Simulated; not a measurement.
# Os: stress in a strained cell, part 2 of 2

Aim: deform Os (equal xx and yy strain of -3 %) and compute stress, forces and field gradients with LAPW, PAW and all-electron datasets made for the crystal.

DFT PBE; a database cell (COD). «Crystal datasets» are all-electron PAW datasets made for this crystal. Earlier steps stand in the parts before.

**5. Datasets made for this crystal**

Input file input.yaml:

```yaml
crystal:
  lattice:
    - [2.6520769762, 0.0, 0.0]
    - [-1.3260384882, 2.2967660342, 0.0]
    - [0.0, 0.0, 4.3197]
  atoms:
    - { symbol: Os, position: [0.3333333333, 0.6666666667, 0.25] }
    - { symbol: Os, position: [0.6666666667, 0.3333333333, 0.75] }
kpoints:
  mp_grid: { grid: [15, 15, 9] }
scf:
  occupations: { method: fermi_dirac, width: 0.05 }
hamiltonian:
  xc: pbe
  pseudopotentials: { kind: all_electron, datasets: crystal }
output:
  forces: true
  stress: true
  eigenvalues: true
  efg: { contact_densities: true }
```

Command:

```sh
dft run input.yaml --threads 1 --pin off --max-ram 3072MiB --backend cpu --events-out ev --progress --plain --runs-dir out
```

Output:

```text
hamiltonian.pseudopotentials.datasets: crystal makes datasets for this crystal and solves the spheres of its atoms anew in each pass: cutoff 320.0 eV, the density's 1280.0 eV; for an error of 0.50 meV an atom under PBE, 1.0 meV for the cell; an energy difference from a run of another recipe may be off by several times the error for the cell, under r2SCAN by more, where some 0.1 meV an atom stays at smaller errors; Os in spheres of 1.323 Å, 8 of its electrons in bands, 22 on its site; only band paths and densities of states list, in semicore columns, the levels of the semicore shells that are solved separately: 4f of Os, 5s of Os, 5p of Os
band count auto-derived: 13 (N_el = 16.0; filled up to band 8; 12 by the electrons, moments and atoms)
Os: output.efg is read without spin–orbit coupling, which moves field gradients at and beside such atoms by some per cent and up to a factor of two; PAW files take it under magnetization.noncollinear and magnetization.spin_orbit
Engine: dft
Pseudopotentials: kind: all_electron
Pseudopotential: Os, paw, valence charge 30, recommended cutoff 320 eV (normal), Koelling and Harmon's equation, gaussian nucleus
Functional definition: PBE
  parameter kappa = 0.804
  parameter beta = 0.06672455060314922
  exchange = pbe_x(kappa = kappa, mu = beta*pi^2/3)
  correlation = pbe_c(beta = beta)
Crystal: 2 atoms, lattice volume = 26.312 Å³
Basis set: ecut = 320 eV, 337 PW (Γ), exchange–correlation on 32×32×54 points (8 copies of the dense FFT grid, shifted against one another)
Bands: 13, of which v1, the nominal top of the filled ones, is band 8 counted from 1 (7 counted from 0)
Symmetry: 24 space group operations
Space group: P63/mmc (ITA 194), of the structure as read, at distance tolerance 3.0e-5 Å
k-points: 135 of 2025
Non-local potential: Os, projectors of the file, l = 0: 1, l = 1: 1, l = 2: 2
PAW form: soft (Blöchl's): semilocal exchange-correlation on the pseudo side does not see the compensation charge
PAW one-centre angular grid: Os, 590 points (default); XC on its mesh's 1805 points in the sphere
Initial density: superposition of atomic densities (neutral atoms: chi_scale 0, normalization atom)
Initial wavefunctions: pseudopotential atomic-orbital guess
Functional: x = pbe(κ = 0.804, μ = 0.2195149727645171), c = pbe(β = 0.06672455060314922)
iter 1 solved again at ethr=2.66e-2 eV; its pass at ethr=1.00e-1 eV (dr2=4.26e0 eV) is discarded
SCF iter   1: F=—  HF=-938852.950690 eV  |F-HF|=—  |Δ(HF+E_count)|=         —  Δρ=1.34e-1  dr2=4.50e0  ethr=2.66e-2  ⟨swp⟩=2.1  Hψ=10503  notcnv=0
preconditioner: auto → none  [metal: Δε(μ)=0.026 eV  Ē_g=9.198 eV  σ=0.050 eV  W_gap=0.13  n_scr=2 (ndim 8)  ℏωp=29.0 eV  f_vac=0.000  D(μ)=1.03/eV (n_scr^D=2)  sad-step TF]
SCF iter   2: F=—  HF=-938852.214103 eV  |F-HF|=—  |Δ(HF+E_count)|=   7.37e-1  Δρ=8.13e-2  dr2=1.66e0  ethr=2.66e-2  ⟨swp⟩=2.0  Hψ=3510  notcnv=0
iter 3 solved again at ethr=5.84e-4 eV; its pass at ethr=1.04e-2 eV (dr2=9.35e-2 eV) is discarded
SCF iter   3: F=—  HF=-938851.516931 eV  |F-HF|=—  |Δ(HF+E_count)|=   6.97e-1  Δρ=2.01e-2  dr2=9.56e-2  ethr=5.84e-4  ⟨swp⟩=2.1  Hψ=9636  notcnv=0  defer=1
SCF iter   4: F=—  HF=-938851.549503 eV  |F-HF|=—  |Δ(HF+E_count)|=   3.26e-2  Δρ=4.53e-3  dr2=4.75e-3  ethr=5.84e-4  ⟨swp⟩=2.7  Hψ=3634  notcnv=0
SCF iter   5: F=—  HF=-938851.551576 eV  |F-HF|=—  |Δ(HF+E_count)|=   2.07e-3  Δρ=4.98e-4  dr2=5.55e-5  ethr=2.97e-5  ⟨swp⟩=3.0  Hψ=3406  notcnv=0
SCF iter   6: F=—  HF=-938851.552628 eV  |F-HF|=—  |Δ(HF+E_count)|=   1.05e-3  Δρ=1.19e-4  dr2=1.64e-6  ethr=3.47e-7  ⟨swp⟩=3.0  Hψ=5333  notcnv=0
SCF iter   7: F=—  HF=-938851.552627 eV  |F-HF|=—  |Δ(HF+E_count)|=   6.44e-7  Δρ=4.20e-5  dr2=3.92e-7  ethr=1.02e-8  ⟨swp⟩=3.0  Hψ=4006  notcnv=0
SCF iter   8: F=-938851.552627 eV  HF=-938851.552627 eV  |F-HF|=2.72e-8  |Δ(HF+E_count)|=   1.71e-7  Δρ=1.14e-5  dr2=3.11e-8  ethr=2.45e-9  ⟨swp⟩=2.0  Hψ=2876  notcnv=0
SCF 1 converged in 8 iterations: F = -938851.552633 eV  dr2 = 3.11e-8
  Residual-converged pass: ⟨swp⟩=3.5  Hψ=4054  notcnv=0  max |occ|·‖R‖ = 5.3e-6 eV (tolerance 5.3e-6 eV)  dr2=2.93e-8  dr2_onsite=1.68e-8  max |Δocc| = 2.8e-10
SCF converged after 8 iterations
Free energy (F): -938851.552633 eV
Harris-Foulkes:  -938851.552633 eV  (|F-HF|=2.72e-8)
Internal energy: -938851.544701 eV  (E = F + TS)
E sigma→0 (E₀):  -938851.548667 eV
Entropy (-TS):   -0.007932 eV (-3.966 meV/atom)
Past the cutoff: the bands carry plane waves up to 1.75 times it, of which those up to 1.5 times it add -0.000284 eV an atom, each by itself; the spheres take 0.000210 eV an atom off the energy for waves past 1.75 times it
By the cutoff:   a pressure is off by up to 0.008 GPa (1.2 times the spheres' own share and the shells' term, over an atom's volume, and 0.004 GPa: a bound that held against runs at twice the plane waves)
Past the cutoffs: a stress includes 0.0079 GPa for waves and charges beyond them, in addition to the slope of what the spheres take
In the spheres:  the bands' charges fall short by 6.1e-8 e at most (sound up to 1e-3), those of shells solved beside the bands by 3.6e-8 e (sound up to 5e-4)
Fermi energy:    35.100951 eV
--- Per-component energies (eV) ---
  The terms above E_closure are by the made datasets' own strengths, without shells solved beside the bands.
--- Forces (eV/Å), atoms counted from 1 ---
  atom   1  Os    -0.00000000     0.00000000     0.00000000
  atom   2  Os     0.00000000    -0.00000000     0.00000000
  max |Σ_I F_I| component: 1.85e-17 eV/Å
--- Stress (GPa, compression-positive) ---
       46.096813      -0.000000       0.000000
        0.000000      46.096813       0.000000
        0.000000       0.000000      25.429842
  P = ⅓ Tr σ = 39.2078 GPa (392.078 kbar)
  It holds what live shells' own plane waves past their cutoff add
--- PAW observables at the nuclei: V_zz in 10²¹ V/m², potentials from the cell's mean, atoms counted from 1 ---
  atom   1  Os V_zz =    -0.818385   η = 0.0000   by run symmetry: allowed
            electrostatic potential = -15472.419840 V   contact ρ = 10306093.535018 e/Å³
  atom   2  Os V_zz =    -0.818385   η = 0.0000   by run symmetry: allowed
            electrostatic potential = -15472.419840 V   contact ρ = 10306093.535018 e/Å³
--- Band table (eV; the first three rows and the last of 135) ---
  k-point 0: bands = ["23.6366", "26.6961", "31.6807", "31.8178", "31.8178", "32.6573", "32.6573", "33.7275", "33.7275", "34.8124", "36.9975"]
  k-point 1: bands = ["23.7949", "26.7166", "31.5968", "31.7472", "31.7472", "32.5660", "32.5660", "33.9365", "33.9365", "34.3222", "37.0066"]
  k-point 2: bands = ["24.2497", "26.7462", "31.3785", "31.6264", "31.6264", "32.3340", "32.3340", "33.2090", "34.4566", "34.4566", "36.9762"]
  k-point 134: bands = ["28.8313", "28.8313", "29.5183", "29.9486", "31.4379", "31.4379", "33.3902", "33.7758", "37.0282", "37.0282", "43.8214"]
```

Run time: 10 s. Hardware: 1 thread of Intel Xeon 6975P-C (Granite Rapids), shared host; peak memory 0.62 GiB.

Result: pressure 39.21 GPa; no gap; Vzz Os1 -0.82 (η = 0.00) (10²¹ V/m²).

**6. Stress and forces compared**

Stress (GPa, compression positive):

| method | xx | yy | zz | yz | xz | xy |
| --- | --- | --- | --- | --- | --- | --- |
| LAPW | 46.10 | 46.10 | 25.43 | 0.00 | 0.00 | 0.00 |
| PAW | 46.19 | 46.19 | 25.52 | 0.00 | 0.00 | 0.00 |
| crystal datasets | 46.10 | 46.10 | 25.43 | 0.00 | 0.00 | 0.00 |

```
          method  pressure (GPa)  Vzz Os1 (10²¹ V/m²)  SCF cycles, all passes
            LAPW           39.21                    –                       8
             PAW           39.30                -0.81                       6
crystal datasets           39.21                -0.82                       8
```

**7. What came out**

The summary covers parts 1 to 2.

| quantity | value |
| --- | --- |
| pressure | LAPW 39.21, PAW 39.30, crystal datasets 39.21 GPa |
| largest shear or deviatoric stress (LAPW) | 13.78 GPa |

**Reading.** The largest part of the stress beyond the pressure is 13.78 GPa in size, in the zz component; the atoms are carried along and not relaxed. No run of the undeformed cell stands beside it, so the pressure holds what the given cell had before the change. PAW: stress within 0.09 GPa of LAPW. Crystal datasets: stress within 0.01 GPa of LAPW. Spin-orbit coupling is left out, though the cell holds Os; in elements this heavy it can shift bands and gaps by tenths of an eV.
